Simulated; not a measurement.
# Molecular dynamics of Ca8SiH4F16

Input file:

```yaml
accuracy: low
crystal:
  lattice:
    - [5.4625, 0.0, 0.0]
    - [0.0, 5.4625, 0.0]
    - [0.0, 0.0, 24.559375]
  atoms:
    - { symbol: Ca, position: [0.0, 0.0, 0.0407176] }
    - { symbol: F, position: [0.25, 0.75, 0.2075328] }
    - { symbol: F, position: [0.25, 0.25, 0.2075328] }
    - { symbol: Ca, position: [0.0, 0.5, 0.1519277] }
    - { symbol: F, position: [0.25, 0.25, 0.0963227] }
    - { symbol: F, position: [0.25, 0.75, 0.0963227] }
    - { symbol: Ca, position: [0.5, 0.0, 0.1519277] }
    - { symbol: F, position: [0.75, 0.75, 0.0963227] }
    - { symbol: F, position: [0.75, 0.25, 0.0963227] }
    - { symbol: Ca, position: [0.5, 0.5, 0.0407176] }
    - { symbol: F, position: [0.75, 0.25, 0.2075328] }
    - { symbol: F, position: [0.75, 0.75, 0.2075328] }
    - { symbol: Ca, position: [0.0, 0.0, 0.2631378] }
    - { symbol: F, position: [0.25, 0.75, 0.4299529] }
    - { symbol: F, position: [0.25, 0.25, 0.4299529] }
    - { symbol: Ca, position: [0.0, 0.5, 0.3743479] }
    - { symbol: F, position: [0.25, 0.25, 0.3187428] }
    - { symbol: F, position: [0.25, 0.75, 0.3187428] }
    - { symbol: Ca, position: [0.5, 0.0, 0.3743479] }
    - { symbol: F, position: [0.75, 0.75, 0.3187428] }
    - { symbol: F, position: [0.75, 0.25, 0.3187428] }
    - { symbol: Ca, position: [0.5, 0.5, 0.2631378] }
    - { symbol: F, position: [0.75, 0.25, 0.4299529] }
    - { symbol: F, position: [0.75, 0.75, 0.4299529] }
    - { symbol: Si, position: [0.7166875, 0.2637931, 0.6120935] }
    - { symbol: H, position: [0.8741637, 0.0625998, 0.5920263] }
    - { symbol: H, position: [0.8121302, 0.5005511, 0.5920263] }
    - { symbol: H, position: [0.4639355, 0.2280152, 0.5920263] }
    - { symbol: H, position: [0.7166875, 0.2637931, 0.6723557] }
basis:
  ecutwfc: 250.0
kpoints:
  mp_grid: { grid: [2, 2, 1] }
hamiltonian:
  xc: pbe
  pseudopotentials: { kind: paw, paw: { folder: soft_1 } }
scf:
  occupations: { method: fermi_dirac, width: 0.05 }
  lower_state_search: "off"
  max_iter: 73
md:
  timestep: 0.75
  n_steps: 200
  ensemble: nve
  initial_velocities: zero
  seed: 266472
  initial_site_velocities:
    - { site: 24, velocity: [0.0, 0.0, -0.05481] }
    - { site: 25, velocity: [0.0, 0.0, -0.05481] }
    - { site: 26, velocity: [0.0, 0.0, -0.05481] }
    - { site: 27, velocity: [0.0, 0.0, -0.05481] }
    - { site: 28, velocity: [0.0, 0.0, -0.05481] }
  constraints: [{ sites: [0, 4, 5, 7, 8, 9] }]
```

Command:

```bash
$ dft run input.yaml --threads 2 --pin off --max-ram 5120MiB --backend cpu --events-out ev --progress --plain --runs-dir out
```

It starts from an unrelaxed structure (largest force component 1.79 eV/Å).

Output, in part (step lines):

```
md step     0: t =     0.00 fs  T =  1681.8 K  F+E_penalty+E_count = -28170.08487124 eV  E_kin = 4.999923 eV  conserved = -28165.08494861 eV  (31 SCF iters)
md step     1: t =     0.75 fs  T =  1683.4 K  F+E_penalty+E_count = -28170.08979537 eV  E_kin = 5.004822 eV  conserved = -28165.08497379 eV  (10 SCF iters)
md step     2: t =     1.50 fs  T =  1687.0 K  F+E_penalty+E_count = -28170.10059427 eV  E_kin = 5.015549 eV  conserved = -28165.08504567 eV  (11 SCF iters)
md step     3: t =     2.25 fs  T =  1692.3 K  F+E_penalty+E_count = -28170.11615939 eV  E_kin = 5.031028 eV  conserved = -28165.08513149 eV  (12 SCF iters)
md step     4: t =     3.00 fs  T =  1698.6 K  F+E_penalty+E_count = -28170.13512263 eV  E_kin = 5.049916 eV  conserved = -28165.08520642 eV  (12 SCF iters)
md step     5: t =     3.75 fs  T =  1705.7 K  F+E_penalty+E_count = -28170.15631562 eV  E_kin = 5.071075 eV  conserved = -28165.08524106 eV  (7 SCF iters)
md step     6: t =     4.50 fs  T =  1713.4 K  F+E_penalty+E_count = -28170.17917221 eV  E_kin = 5.093939 eV  conserved = -28165.08523275 eV  (6 SCF iters)
md step     7: t =     5.25 fs  T =  1721.7 K  F+E_penalty+E_count = -28170.20381316 eV  E_kin = 5.118625 eV  conserved = -28165.08518825 eV  (5 SCF iters)
[... lines left out ...]
```

The steps, from the saved trajectory:

```json
{"time (fs)": "0", "T (K)": "1682", "potential energy less start (eV)": "0.000", "conserved less start (meV/atom)": "0.00"}
{"time (fs)": "4.5", "T (K)": "1713", "potential energy less start (eV)": "-0.094", "conserved less start (meV/atom)": "-0.01"}
{"time (fs)": "9", "T (K)": "1780", "potential energy less start (eV)": "-0.294", "conserved less start (meV/atom)": "-0.01"}
{"time (fs)": "13.5", "T (K)": "1877", "potential energy less start (eV)": "-0.582", "conserved less start (meV/atom)": "-0.01"}
{"time (fs)": "18", "T (K)": "1978", "potential energy less start (eV)": "-0.882", "conserved less start (meV/atom)": "-0.02"}
{"time (fs)": "22.5", "T (K)": "2061", "potential energy less start (eV)": "-1.127", "conserved less start (meV/atom)": "-0.02"}
{"time (fs)": "27", "T (K)": "2114", "potential energy less start (eV)": "-1.285", "conserved less start (meV/atom)": "-0.02"}
{"time (fs)": "31.5", "T (K)": "2120", "potential energy less start (eV)": "-1.302", "conserved less start (meV/atom)": "-0.02"}
{"time (fs)": "36", "T (K)": "2096", "potential energy less start (eV)": "-1.233", "conserved less start (meV/atom)": "-0.02"}
{"time (fs)": "40.5", "T (K)": "2045", "potential energy less start (eV)": "-1.080", "conserved less start (meV/atom)": "-0.01"}
{"time (fs)": "45", "T (K)": "2019", "potential energy less start (eV)": "-1.003", "conserved less start (meV/atom)": "-0.01"}
{"time (fs)": "49.5", "T (K)": "2027", "potential energy less start (eV)": "-1.028", "conserved less start (meV/atom)": "-0.06"}
{"time (fs)": "54", "T (K)": "1821", "potential energy less start (eV)": "-0.421", "conserved less start (meV/atom)": "-0.22"}
{"time (fs)": "58.5", "T (K)": "1144", "potential energy less start (eV)": "1.603", "conserved less start (meV/atom)": "0.15"}
{"time (fs)": "63", "T (K)": "1474", "potential energy less start (eV)": "0.614", "conserved less start (meV/atom)": "-0.17"}
{"time (fs)": "67.5", "T (K)": "1909", "potential energy less start (eV)": "-0.682", "conserved less start (meV/atom)": "-0.25"}
{"time (fs)": "72", "T (K)": "1867", "potential energy less start (eV)": "-0.559", "conserved less start (meV/atom)": "-0.25"}
{"time (fs)": "76.5", "T (K)": "1623", "potential energy less start (eV)": "0.171", "conserved less start (meV/atom)": "-0.18"}
{"time (fs)": "81", "T (K)": "1538", "potential energy less start (eV)": "0.421", "conserved less start (meV/atom)": "-0.20"}
{"time (fs)": "85.5", "T (K)": "1806", "potential energy less start (eV)": "-0.384", "conserved less start (meV/atom)": "-0.49"}
{"time (fs)": "90", "T (K)": "1983", "potential energy less start (eV)": "-0.897", "conserved less start (meV/atom)": "-0.04"}
{"time (fs)": "94.5", "T (K)": "1981", "potential energy less start (eV)": "-0.885", "conserved less start (meV/atom)": "0.20"}
{"time (fs)": "99", "T (K)": "1747", "potential energy less start (eV)": "-0.196", "conserved less start (meV/atom)": "-0.07"}
{"time (fs)": "103.5", "T (K)": "1281", "potential energy less start (eV)": "1.187", "conserved less start (meV/atom)": "-0.19"}
{"time (fs)": "108", "T (K)": "1633", "potential energy less start (eV)": "0.138", "conserved less start (meV/atom)": "-0.27"}
{"time (fs)": "112.5", "T (K)": "2174", "potential energy less start (eV)": "-1.475", "conserved less start (meV/atom)": "-0.38"}
{"time (fs)": "117", "T (K)": "2362", "potential energy less start (eV)": "-2.037", "conserved less start (meV/atom)": "-0.47"}
{"time (fs)": "121.5", "T (K)": "2408", "potential energy less start (eV)": "-2.158", "conserved less start (meV/atom)": "0.00"}
{"time (fs)": "126", "T (K)": "2388", "potential energy less start (eV)": "-2.093", "conserved less start (meV/atom)": "0.21"}
{"time (fs)": "130.5", "T (K)": "2146", "potential energy less start (eV)": "-1.377", "conserved less start (meV/atom)": "0.08"}
{"time (fs)": "135", "T (K)": "2154", "potential energy less start (eV)": "-1.413", "conserved less start (meV/atom)": "-0.29"}
{"time (fs)": "139.5", "T (K)": "2345", "potential energy less start (eV)": "-1.979", "conserved less start (meV/atom)": "-0.23"}
{"time (fs)": "144", "T (K)": "2393", "potential energy less start (eV)": "-2.124", "conserved less start (meV/atom)": "-0.33"}
{"time (fs)": "148.5", "T (K)": "2302", "potential energy less start (eV)": "-1.856", "conserved less start (meV/atom)": "-0.45"}
```

The run went to its last step. The conserved energy stayed within 0.58 meV per atom of its start (net change 0.26 meV per atom), so the integration is sound. A run of 0.15 ps of so small a system gives no equilibrium averages. The plane-wave cutoff is below what these datasets need, so energies and pressures aren't converged. Limits of this set-up: coarse k mesh, slab without dipole correction, no dispersion correction for a molecule that may bind weakly, low accuracy level.

Mean squared displacements from the first frame to the last: Ca 0.03 Å², F 0.19 Å², Si 8.91 Å², H 23.25 Å².

Last frame:

```xyz
29
Lattice="5.4625 0.0000 0.0000 0.0000 5.4625 0.0000 0.0000 0.0000 24.5594" Properties=species:S:1:pos:R:3
Ca 0.000 0.000 1.000
F 1.357 4.123 4.585
F 1.370 1.373 5.000
Ca 0.054 2.789 3.588
F 1.366 1.366 2.366
F 1.366 4.097 2.366
Ca 2.676 -0.052 3.587
F 4.097 4.097 2.366
F 4.097 1.366 2.366
Ca 2.731 2.731 1.000
F 4.120 1.344 4.470
F 4.088 4.096 5.007
Ca -0.022 0.027 6.383
F 1.267 4.087 10.560
F 2.207 1.785 10.674
Ca -0.054 2.833 9.517
F 1.312 1.374 8.115
F 1.298 4.065 7.452
Ca 2.741 -0.155 9.382
F 4.083 4.073 7.906
F 4.018 1.369 7.562
Ca 2.712 2.742 6.358
F 4.468 1.088 9.871
F 3.841 3.483 10.623
Si 3.288 2.083 12.186
H 9.351 -3.157 15.784
H 2.283 3.003 12.830
H 3.313 0.675 12.925
H 9.414 -2.652 16.211
```

The run took 18 min on 2 threads of Arm Neoverse V1, with other jobs on the host, peak memory 0.93 GiB.
